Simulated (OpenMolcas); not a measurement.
# Rn²⁺: CASSCF and CASPT2 terms and fine-structure levels, part 2 of 2

Wanted: the level scheme of Rn²⁺ from active-space wave functions, then second-order correlation under several settings.

OpenMolcas 26.06; ANO-RCC-VDZP, DKH3, active space 4 electrons in 3 orbitals (6p), orbitals: highest spin of each parity. Earlier steps stand in the parts before.

**8. CASPT2: IPEA 0.35, imaginary shift 0.25 (closed shells correlated: 4f 5s 5p 5d 6s)**

Input file a.inp:

```
>>> COPY JOB001 $Project.JobIph
&CASPT2
Multistate=3 1 2 3
Frozen=14 9
IPEA=0.35
Imaginary=0.25
MaxIter=60
WThr=0.0 0.3 0.05
PrWF=0.5
NoMix
>>> COPY JOB002 $Project.JobIph
&CASPT2
Multistate=6 1 2 3 4 5 6
Frozen=14 9
IPEA=0.35
Imaginary=0.25
MaxIter=60
WThr=0.0 0.3 0.05
PrWF=0.5
NoMix
```

The program printed:

```text
Orbital specifications:
      -----------------------

      Symmetry species                           1   2
                                                ag  au
      Frozen orbitals                           14   9
      Inactive orbitals                          7  10
      Active orbitals                            0   3
      Secondary orbitals                        15  10
      Deleted orbitals                           0   0
      Number of basis functions                 36  32
Type of calculation                        MS-CASPT2
      Fock operator                              state-specific
      IPEA shift                                 0.35
      Real shift                                 0.00
      Imaginary shift                            0.25
      The input orbitals will be transformed to quasi-canonical
Reference energy:      -23565.3939212205
      E2 (Non-variational):      -0.5526628486
      Shift correction:          -0.0012710275
      E2 (Variational):          -0.5539338761
      Total energy:          -23565.9478550966
      Residual norm:              0.0000000658
      Reference weight:           0.91546
      Contributions to the CASPT2 correlation energy
      Active & Virtual Only:         -0.0282076553
      One Inactive Excited:          -0.1164440057
      Two Inactive Excited:          -0.4080111875
Reference energy:      -23565.3939212125
      E2 (Non-variational):      -0.5526628487
      Shift correction:          -0.0012710275
      E2 (Variational):          -0.5539338763
      Total energy:          -23565.9478550887
      Residual norm:              0.0000000658
      Reference weight:           0.91546
      Contributions to the CASPT2 correlation energy
      Active & Virtual Only:         -0.0282076553
      One Inactive Excited:          -0.1164440060
      Two Inactive Excited:          -0.4080111874
::    CASPT2 Root  1     Total energy: -23565.94785510
::    CASPT2 Root  2     Total energy: -23565.94785509
::    CASPT2 Root  3     Total energy: -23565.94785509
::    MS-CASPT2 Root  1     Total energy: -23565.94785510
::    MS-CASPT2 Root  2     Total energy: -23565.94785509
::    MS-CASPT2 Root  3     Total energy: -23565.94785509
Orbital specifications:
      -----------------------

      Symmetry species                           1   2
                                                ag  au
      Frozen orbitals                           14   9
      Inactive orbitals                          7  10
      Active orbitals                            0   3
      Secondary orbitals                        15  10
      Deleted orbitals                           0   0
      Number of basis functions                 36  32
Type of calculation                        MS-CASPT2
      Fock operator                              state-specific
      IPEA shift                                 0.35
      Real shift                                 0.00
      Imaginary shift                            0.25
      The input orbitals will be transformed to quasi-canonical
Reference energy:      -23565.3433926836
      E2 (Non-variational):      -0.5598985705
      Shift correction:          -0.0013816170
      E2 (Variational):          -0.5612801875
      Total energy:          -23565.9046728711
      Residual norm:              0.0000000772
      Reference weight:           0.91267
      Contributions to the CASPT2 correlation energy
      Active & Virtual Only:         -0.0309047431
      One Inactive Excited:          -0.1201101072
      Two Inactive Excited:          -0.4088837202
Reference energy:      -23565.3433926836
      E2 (Non-variational):      -0.5598939851
      Shift correction:          -0.0013815212
      E2 (Variational):          -0.5612755062
      Total energy:          -23565.9046681899
      Residual norm:              0.0000000772
      Reference weight:           0.91267
      Contributions to the CASPT2 correlation energy
      Active & Virtual Only:         -0.0309047404
      One Inactive Excited:          -0.1201101160
      Two Inactive Excited:          -0.4088791287
::    CASPT2 Root  1     Total energy: -23565.90467287
::    CASPT2 Root  2     Total energy: -23565.90466819
::    CASPT2 Root  3     Total energy: -23565.90475069
::    CASPT2 Root  4     Total energy: -23565.90468287
::    CASPT2 Root  5     Total energy: -23565.90408216
::    CASPT2 Root  6     Total energy: -23565.83878697
::    MS-CASPT2 Root  1     Total energy: -23565.90475070
::    MS-CASPT2 Root  2     Total energy: -23565.90468320
::    MS-CASPT2 Root  3     Total energy: -23565.90467287
::    MS-CASPT2 Root  4     Total energy: -23565.90466787
::    MS-CASPT2 Root  5     Total energy: -23565.90417908
::    MS-CASPT2 Root  6     Total energy: -23565.83869003
```

Time for this run: 2.1 s (1 thread of Intel Xeon Platinum 8488C (Sapphire Rapids), shared host).

SS-CASPT2: lowest energy less the reference's lowest, -0.5539 hartree; reference weights 0.909 to 0.915. These are the single-state energies of the run (the lines without MS-).

The roots that group into whole terms:

```tsv
configuration	term	E (cm⁻¹)	spread (cm-1)
6s² 6p⁴	³P	0.0	0
6s² 6p⁴	¹D	9500	147
6s² 6p⁴	¹S	23940	0
```

Levels with spin-orbit coupling, from the RASSI matrix with the averaged CASPT2 term energies on its diagonal:

| Configuration | Term | J | E (cm⁻¹) | g | Leading % | Second |
| --- | --- | --- | --- | --- | --- | --- |
| 6s² 6p⁴ | ³P | 2 | 0.0 | 1.389 | 78 | 22 ¹D |
| 6s² 6p⁴ | ³P | 0 | 11190 |  | 52 | 48 ¹S |
| 6s² 6p⁴ | ³P | 1 | 29780 | 1.501 | 100 |  |
| 6s² 6p⁴ | ¹D | 2 | 36670 | 1.112 | 78 | 22 ³P |
| 6s² 6p⁴ | ¹S | 0 | 72310 |  | 52 | 48 ³P |

**9. Levels by method**

A. CASSCF
B. SS-CASPT2, IPEA 0.6, sigma1 regulariser 0.3 (closed shells correlated: 5d 6s)
C. SS-CASPT2, IPEA 0.35, sigma1 regulariser 0.15 (closed shells correlated: 5d 6s)
D. SS-CASPT2, IPEA 0.35, imaginary shift 0.25 (closed shells correlated: 4f 5s 5p 5d 6s)

Energies in cm⁻¹ above each method's lowest level.

```tsv
level	A	B	C	D
6s² 6p⁴ ³P₂	0.0	0.0	0.0	0.0
6s² 6p⁴ ³P₀	12607	11450	11350	11190
6s² 6p⁴ ³P₁	29437	29770	29740	29780
6s² 6p⁴ ¹D₂	37572	36700	36760	36670
6s² 6p⁴ ¹S₀	73992	72600	72490	72310
```

**10. What came out**

This closing draws on all 2 parts.

```
                                                                                      quantity                                                                          value
                                                                                        method  SS-CASPT2, IPEA 0.6, sigma1 regulariser 0.3 (closed shells correlated: 5d 6s)
                                                                                  lowest level                                      6s² 6p⁴ ³P₂, 78 % of that term, g = 1.390
                                                                   ground level listed by NIST                                                                            3P2
                                                                           first excited level                                                      6s² 6p⁴ ³P₀ at 11450 cm⁻¹
                                                                  lowest level of another term                                                      6s² 6p⁴ ¹D₂ at 36700 cm⁻¹
                                                       spin-orbit lowering of the lowest level                                                                     18972 cm⁻¹
strongest of the lines computed, by gA (one parity, so forbidden lines), at SS-CASPT2 energies                          6s² 6p⁴ ¹S₀ → 6s² 6p⁴ ³P₁, 233.5 nm, A = 2.03e+03 s⁻¹
```

Cost and accuracy by method:

```tsv
method	time of its own steps	time with the reference	mean absolute difference from method B (cm-1)
A. CASSCF	3.2 s	3.2 s	750
B. SS-CASPT2, IPEA 0.6, sigma1 regulariser 0.3, +5d 6s	1.9 s	5.1 s	0
C. SS-CASPT2, IPEA 0.35, sigma1 regulariser 0.15, +5d 6s	1.4 s	4.6 s	59
D. SS-CASPT2, IPEA 0.35, imaginary shift 0.25, +4f 5s 5p 5d 6s	2.1 s	5.2 s	120
```

Times are of one thread on a shared host.

In words: The multiplet ³P is irregular, with J out of order. Second-order correlation (method B) scales the levels of the lowest configuration above 5000 cm⁻¹ by 0.91 to 1.01. Only the configurations of the active space and the roots asked for are present. The lowest level holds only 78 % of its leading term, so the LS label is a loose one. The singlets rest on orbitals optimised for another spin in at least one step, which raises them against the optimised states. CASPT2 does not keep the components of a term degenerate, and the means are used. With the s shell closed, the highest p terms come out too high. Spin-orbit splittings of 6p shells come out too small at this level. Levels of other configurations are missing from the list.
